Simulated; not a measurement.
**CuI: stress in a strained cell**

CuI is deformed so: equal xx and yy strain of -3 %. What stress and forces result, by LAPW, PAW and all-electron datasets made for the crystal?

Method: DFT PBE, scalar-relativistic.

## (1) The starting structure

The structure is orthorhombic, space group Cmcm (No. 63). The conventional cell has a = 7.466 Å, b = 7.422 Å, c = 4.307 Å, α = 90.00°, β = 90.00°, γ = 90.00°. Around Cu (site symmetry m2m) lie 2 Cu at 2.46 Å and 3 I at 2.58 to 2.59 Å. I (site symmetry m2m) is surrounded by 3 Cu at 2.58 to 2.59 Å.

Structure file:

```cif
data_structure
_symmetry_space_group_name_H-M 'Cmcm'
_symmetry_Int_Tables_number 63
_cell_length_a 7.4663
_cell_length_b 7.4222
_cell_length_c 4.3070
_cell_angle_alpha 90.000
_cell_angle_beta 90.000
_cell_angle_gamma 90.000
_cell_volume 238.68
loop_
_atom_site_label
_atom_site_type_symbol
_atom_site_symmetry_multiplicity
_atom_site_Wyckoff_symbol
_atom_site_fract_x
_atom_site_fract_y
_atom_site_fract_z
_atom_site_occupancy
Cu1 Cu 4 c 0.50000 0.07956 0.75000 1
I1 I 4 c 0.50000 0.72996 0.75000 1
```

The file gives the conventional cell by its symmetry; the runs use the cell typed in the input.

Atoms are numbered in the order of the input: Cu1, Cu2, I3, I4.

## (2) The deformed structure

Space group Cmcm before, Cmcm after.

## (3) LAPW, all electrons

Contents of input.yaml:

```yaml
crystal:
  lattice:
    - [3.6211725623, -3.5997537789, 0.0]
    - [3.6211725623, 3.5997537789, 0.0]
    - [0.0, 0.0, 4.30699767]
  atoms:
    - { symbol: Cu, position: [0.42043883, 0.57956117, 0.75] }
    - { symbol: Cu, position: [0.57956117, 0.42043883, 0.25] }
    - { symbol: I, position: [0.77004268, 0.22995732, 0.75] }
    - { symbol: I, position: [0.22995732, 0.77004268, 0.25] }
kpoints:
  mp_grid: { grid: [5, 5, 6] }
  band_path:
    path:
      - [0.0, 0.0, 0.0]
      - [0.5, 0.5, 0.0]
      - [0.4970513089, 0.5029486911, 0.0]
      - [-0.4970513089, 0.4970513089, 0.0]
      - [0.0, 0.0, 0.0]
      - [0.0, 0.0, 0.5]
      - [-0.4970513089, 0.4970513089, 0.5]
      - [0.4970513089, 0.5029486911, 0.5]
      - [0.5, 0.5, 0.5]
    npoints: 5
scf:
  occupations: { method: fermi_dirac, width: 0.02 }
hamiltonian:
  xc: pbe
  pseudopotentials: { kind: all_electron, lapw: { basis_error: 0.0005 } }
output:
  forces: true
  stress: true
  eigenvalues: true
```

Run with:

```
$ dft run input.yaml --threads 1 --pin off --max-ram 4096MiB --backend cpu --events-out ev --progress --plain --runs-dir out
```

Log (excerpt; [...] marks lines left out):

```text
LAPW: plane waves up to 9.634 Å⁻¹, error target 5.0e-4 eV per atom; small_component_spin mean_spin; Cu in spheres of 1.220 Å, 19 of its electrons in bands, Dirac shells []; I in spheres of 1.251 Å, 25 of its electrons in bands, Dirac shells []
[...]
Pseudopotentials: kind: all_electron
Pseudopotential: Cu, LAPW, valence charge 19, Koelling and Harmon's equation, gaussian nucleus
Pseudopotential: I, LAPW, valence charge 25, Koelling and Harmon's equation, gaussian nucleus
Functional definition: PBE
[...]
Crystal: 4 atoms, lattice volume = 112.286 Å³
Basis set: ecut = 353.6435879684318 eV, 1697 PW (Γ), exchange–correlation at level 2
Bands: 53, of which v1, the nominal top of the filled ones, is band 44 counted from 1 (43 counted from 0)
Symmetry: 8 space group operations
Space group: Cmcm (ITA 63), of the structure as read, at distance tolerance 4.8e-5 Å
k-points: 36 of 150
[...]
SCF iter   1: F=—  HF=-477353.357577 eV  |F-HF|=—  |Δ(HF+E_count)|=         —  Δρ=2.12e-2  dr2=5.88e-1  ethr=6.65e-4  ⟨swp⟩=2.1  Hψ=12790  notcnv=0
[...]
the basis was enlarged: its passes take 676.7 KiB over the memory plan, 1 of 1 planned eigensolver slots
[...]
SCF iter  11: F=-477352.629315 eV  HF=-477352.629315 eV  |F-HF|=2.82e-8  |Δ(HF+E_count)|=   1.25e-8  Δρ=1.58e-6  dr2=4.79e-9  ethr=2.13e-11  ⟨swp⟩=3.0  Hψ=5735  notcnv=0
[...]
NSCF: frozen V_eff on 41 k-points
SCF converged after 11 iterations
Free energy (F): -477352.629315 eV
[...]
E sigma→0 (E₀):  -477352.629315 eV
Fermi energy:    9.871217 eV
[...]
--- Forces (eV/Å), atoms counted from 1 ---
  atom   1  Cu     0.00000000     0.30597250     0.00000000
  atom   2  Cu     0.00000000    -0.30597250     0.00000000
  atom   3  I      0.00000000    -0.71231442     0.00000000
  atom   4  I      0.00000000     0.71231442     0.00000000
[...]
--- Stress (GPa, compression-positive) ---
        1.369144       0.000000       0.000000
        0.000000       5.574805       0.000000
        0.000000       0.000000       3.763990
  P = ⅓ Tr σ = 3.5693 GPa (35.693 kbar)
--- Band table (eV; the first three rows and the last of 36) ---
[...]
```

It took 1.7 min on 1 thread of Arm Neoverse V2, shared host; peak memory 0.73 GiB.

In short: pressure 3.57 GPa; gap 1.14 eV, direct at Γ; largest force 0.712 eV/Å.

## (4) PAW on the default files

Contents of input.yaml:

```yaml
crystal:
  lattice:
    - [3.6211725623, -3.5997537789, 0.0]
    - [3.6211725623, 3.5997537789, 0.0]
    - [0.0, 0.0, 4.30699767]
  atoms:
    - { symbol: Cu, position: [0.42043883, 0.57956117, 0.75] }
    - { symbol: Cu, position: [0.57956117, 0.42043883, 0.25] }
    - { symbol: I, position: [0.77004268, 0.22995732, 0.75] }
    - { symbol: I, position: [0.22995732, 0.77004268, 0.25] }
kpoints:
  mp_grid: { grid: [5, 5, 6] }
scf:
  occupations: { method: fermi_dirac, width: 0.02 }
hamiltonian:
  xc: pbe
  pseudopotentials: { kind: paw }
output:
  forces: true
  stress: true
  eigenvalues: true
  efg: { contact_densities: true }
```

Run with:

```
$ dft run input.yaml --threads 1 --pin off --max-ram 4096MiB --backend cpu --events-out ev --progress --plain --runs-dir out
```

Log:

```text
I: output.efg is read without spin–orbit coupling, which moves field gradients at and beside such atoms by some per cent and up to a factor of two; PAW files take it under magnetization.noncollinear and magnetization.spin_orbit
Engine: dft
Pseudopotentials: kind: paw
Pseudopotential: Cu, paw, valence charge 19, recommended cutoff 420 eV (normal)
Pseudopotential: I, paw, valence charge 17, recommended cutoff 420 eV (normal)
[... 1 set-up line as earlier in the session ...]
  parameter kappa = 0.804
  parameter beta = 0.06672455060314922
  exchange = pbe_x(kappa = kappa, mu = beta*pi^2/3)
  correlation = pbe_c(beta = beta)
Crystal: 4 atoms, lattice volume = 112.286 Å³
Basis set: ecut = 420 eV, 2187 PW (Γ), exchange–correlation on 72×72×60 points (8 copies of the dense FFT grid, shifted against one another)
Bands: 44, of which v1, the nominal top of the filled ones, is band 36 counted from 1 (35 counted from 0)
[... 2 set-up lines as earlier in the session ...]
k-points: 36 of 150
Non-local potential: Cu, projectors of the file, l = 0: 3, l = 1: 2, l = 2: 3, l = 3: 1
Non-local potential: I, projectors of the file, l = 0: 2, l = 1: 2, l = 2: 2, l = 3: 2
PAW form: soft (Blöchl's): semilocal exchange-correlation on the pseudo side does not see the compensation charge
PAW one-centre angular grid: Cu, 590 points (default); XC on 64 Gauss nodes
PAW one-centre angular grid: I, 590 points (default); XC on 64 Gauss nodes
Initial density: superposition of atomic densities (neutral atoms: chi_scale 0, normalization atom), corrected by the library's trained network
Initial wavefunctions: pseudopotential atomic-orbital guess
Functional: x = pbe(κ = 0.804, μ = 0.2195149727645171), c = pbe(β = 0.06672455060314922)
SCF iter   1: F=—  HF=-28276.439602 eV  |F-HF|=—  |Δ(HF+E_count)|=         —  Δρ=1.90e-3  dr2=2.46e-3  ethr=1.77e-3  ⟨swp⟩=8.2  Hψ=7044  notcnv=0  defer=1
preconditioner: auto → Resta (q_TF=auto, 2.534 Å⁻¹)  ε∞=6.2  [insulator: Δε(μ)=1.153 eV  Ē_g=9.252 eV  σ=0.020 eV  W_gap=1.00  n_scr=30 (ndim 8)  ℏωp=21.0 eV  f_vac=0.162  D(μ)=0.00/eV (n_scr^D=0)  ε∞_Penn≈6.2]
SCF iter   2: F=—  HF=-28276.440743 eV  |F-HF|=—  |Δ(HF+E_count)|=   1.14e-3  Δρ=1.51e-3  dr2=1.46e-3  ethr=3.42e-6  ⟨swp⟩=2.0  Hψ=3055  notcnv=0  defer=113
SCF iter   3: F=—  HF=-28276.440898 eV  |F-HF|=—  |Δ(HF+E_count)|=   1.55e-4  Δρ=1.03e-3  dr2=8.89e-4  ethr=2.03e-6  ⟨swp⟩=2.1  Hψ=2856  notcnv=0  defer=77
automatic band count: iteration 3 solves 43 bands in place of 44: the levels show a gap, and the empty bands left out lie too high to hold charge; the band table lists the bands solved (type scf.n_extra_bands for more)
SCF iter   4: F=—  HF=-28276.440834 eV  |F-HF|=—  |Δ(HF+E_count)|=   6.38e-5  Δρ=2.52e-4  dr2=7.92e-5  ethr=1.24e-6  ⟨swp⟩=2.0  Hψ=2207  notcnv=0  defer=77
SCF iter   5: F=—  HF=-28276.440887 eV  |F-HF|=—  |Δ(HF+E_count)|=   5.26e-5  Δρ=1.03e-4  dr2=1.92e-5  ethr=1.10e-7  ⟨swp⟩=2.0  Hψ=1927  notcnv=0  defer=77
SCF iter   6: F=—  HF=-28276.440896 eV  |F-HF|=—  |Δ(HF+E_count)|=   9.38e-6  Δρ=4.18e-5  dr2=1.79e-6  ethr=2.66e-8  ⟨swp⟩=2.0  Hψ=2119  notcnv=0  defer=77
SCF iter   7: F=—  HF=-28276.440898 eV  |F-HF|=—  |Δ(HF+E_count)|=   1.39e-6  Δρ=2.66e-5  dr2=5.11e-7  ethr=2.48e-9  ⟨swp⟩=2.0  Hψ=2060  notcnv=0  defer=77
SCF iter   8: F=-28276.440898 eV  HF=-28276.440898 eV  |F-HF|=1.01e-8  |Δ(HF+E_count)|=   3.42e-8  Δρ=4.48e-6  dr2=2.42e-8  ethr=1.39e-10  ⟨swp⟩=8.8  Hψ=7488  notcnv=0
SCF 1 converged in 8 iterations: F = -28276.440898 eV  dr2 = 2.42e-8
SCF converged after 8 iterations
Free energy (F): -28276.440898 eV
Harris-Foulkes:  -28276.440898 eV  (|F-HF|=1.01e-8)
Internal energy: -28276.440898 eV  (E = F + TS)
E sigma→0 (E₀):  -28276.440898 eV
Fermi energy:    8.743910 eV
--- Per-component energies (eV) ---
  E_band       = -1758.728274
  E_kinetic    = 980.561834
  E_local      = -16510.396171  (includes V_loc(G=0)·N_el)
  E_nonlocal   = 620.402865
  E_hartree    = 7703.920838
  E_xc         = -432.323123
  E_vxc        = -484.462811  (∫ρ·V_xc dr)
  E_paw        = -12977.883863  (= ΣΔE_a)
  E_vpaw       = -1772.692202  (= ΣTr[D̂ρ^β])
  E_aug_tail   = 0.000636  (compensation charges beyond the density's cutoff)
  E_ewald      = -7660.723914
  E_smearing   = -0.000000  (= −TS)
  E_closure    = -0.000000  (closes the sum)
  Σ components = -28276.440898   (vs F -28276.440898, Δ=0.00e0)
--- Forces (eV/Å), atoms counted from 1 ---
  atom   1  Cu     0.00000000     0.30670204     0.00000000
  atom   2  Cu     0.00000000    -0.30670204     0.00000000
  atom   3  I      0.00000000    -0.70987119     0.00000000
  atom   4  I      0.00000000     0.70987119     0.00000000
  max |Σ_I F_I| component: 0.00e0 eV/Å
--- Stress (GPa, compression-positive) ---
        1.370757       0.000000       0.000000
        0.000000       5.560967       0.000000
        0.000000       0.000000       3.756746
  P = ⅓ Tr σ = 3.5628 GPa (35.628 kbar)
--- PAW observables at the nuclei: V_zz in 10²¹ V/m², potentials from the cell's mean, atoms counted from 1 ---
  atom   1  Cu V_zz =    +4.969317   η = 0.3777   by run symmetry: allowed
            electrostatic potential = -3754.835082 V   contact ρ = 147550.344458 e/Å³
  atom   2  Cu V_zz =    +4.969317   η = 0.3777   by run symmetry: allowed
            electrostatic potential = -3754.835082 V   contact ρ = 147550.344458 e/Å³
  atom   3  I  V_zz =   -39.487994   η = 0.3901   by run symmetry: allowed
            electrostatic potential = -8887.809043 V   contact ρ = 1603926.984089 e/Å³
  atom   4  I  V_zz =   -39.487994   η = 0.3901   by run symmetry: allowed
            electrostatic potential = -8887.809043 V   contact ρ = 1603926.984089 e/Å³
--- Band table (eV; the first three rows and the last of 36) ---
  k-point 0: bands = ["-103.9989", "-103.9897", "-61.4924", "-61.4586", "-61.4441", "-61.4167", "-61.3032", "-61.2943", "-37.6192", "-37.6190", "-37.6176", "-37.6167", "-37.5300", "-37.5296", "-37.4994", "-37.4989", "-37.4844", "-37.4836", "-5.9705", "-5.0801", "2.3917", "3.7306", "3.9077", "3.9581", "4.0576", "5.3036", "5.3532", "5.6192", "5.7691", "5.7937", "6.1832", "6.2349", "6.2743", "6.5927", "7.2616", "8.1699", "9.3176", "9.7361", "10.3767", "12.8696", "13.2125", "14.6167", "16.1890"]
  k-point 1: bands = ["-103.9983", "-103.9903", "-61.4902", "-61.4610", "-61.4422", "-61.4185", "-61.3026", "-61.2949", "-37.6192", "-37.6189", "-37.6176", "-37.6169", "-37.5299", "-37.5296", "-37.4994", "-37.4990", "-37.4843", "-37.4836", "-5.8703", "-5.0859", "2.5038", "3.6727", "3.6771", "3.8056", "4.0288", "5.1155", "5.3958", "5.4206", "5.7536", "5.8098", "6.0547", "6.1949", "6.5678", "6.5953", "7.1050", "7.4411", "9.9577", "10.0758", "11.2306", "13.1377", "13.4872", "14.7592", "14.9650"]
  k-point 2: bands = ["-103.9966", "-103.9920", "-61.4842", "-61.4673", "-61.4371", "-61.4234", "-61.3010", "-61.2965", "-37.6190", "-37.6189", "-37.6176", "-37.6172", "-37.5299", "-37.5297", "-37.4994", "-37.4991", "-37.4841", "-37.4837", "-5.6153", "-5.1454", "2.5901", "2.9314", "3.5183", "3.8882", "4.2303", "4.9520", "5.1694", "5.5342", "5.7386", "5.9167", "6.0965", "6.1254", "6.5044", "6.5198", "6.6433", "6.6606", "10.6640", "11.1719", "12.1941", "13.4533", "13.9842", "14.3522", "14.4790"]
  k-point 35: bands = ["-103.9943", "-103.9943", "-61.4758", "-61.4758", "-61.4302", "-61.4302", "-61.2988", "-61.2988", "-37.6189", "-37.6189", "-37.6174", "-37.6174", "-37.5297", "-37.5297", "-37.4993", "-37.4993", "-37.4838", "-37.4838", "-5.2602", "-5.2602", "2.3628", "2.3628", "3.7625", "3.7625", "4.3132", "4.3132", "5.2465", "5.2465", "5.8635", "5.8635", "5.9979", "5.9979", "6.2496", "6.2496", "6.4179", "6.4179", "11.7940", "11.7940", "12.7196", "12.7196", "15.4075", "15.4075", "16.9612"]
```

Run time: 9.9 s. Hardware: 1 thread of Arm Neoverse V2, shared host; peak memory 0.48 GiB.

In short: pressure 3.56 GPa; gap on the k mesh 1.15 eV; largest force 0.710 eV/Å; Vzz Cu1 4.97 (η = 0.38), I3 -39.5 (η = 0.39) (10²¹ V/m²).

(Continued in part 2 of 2.)
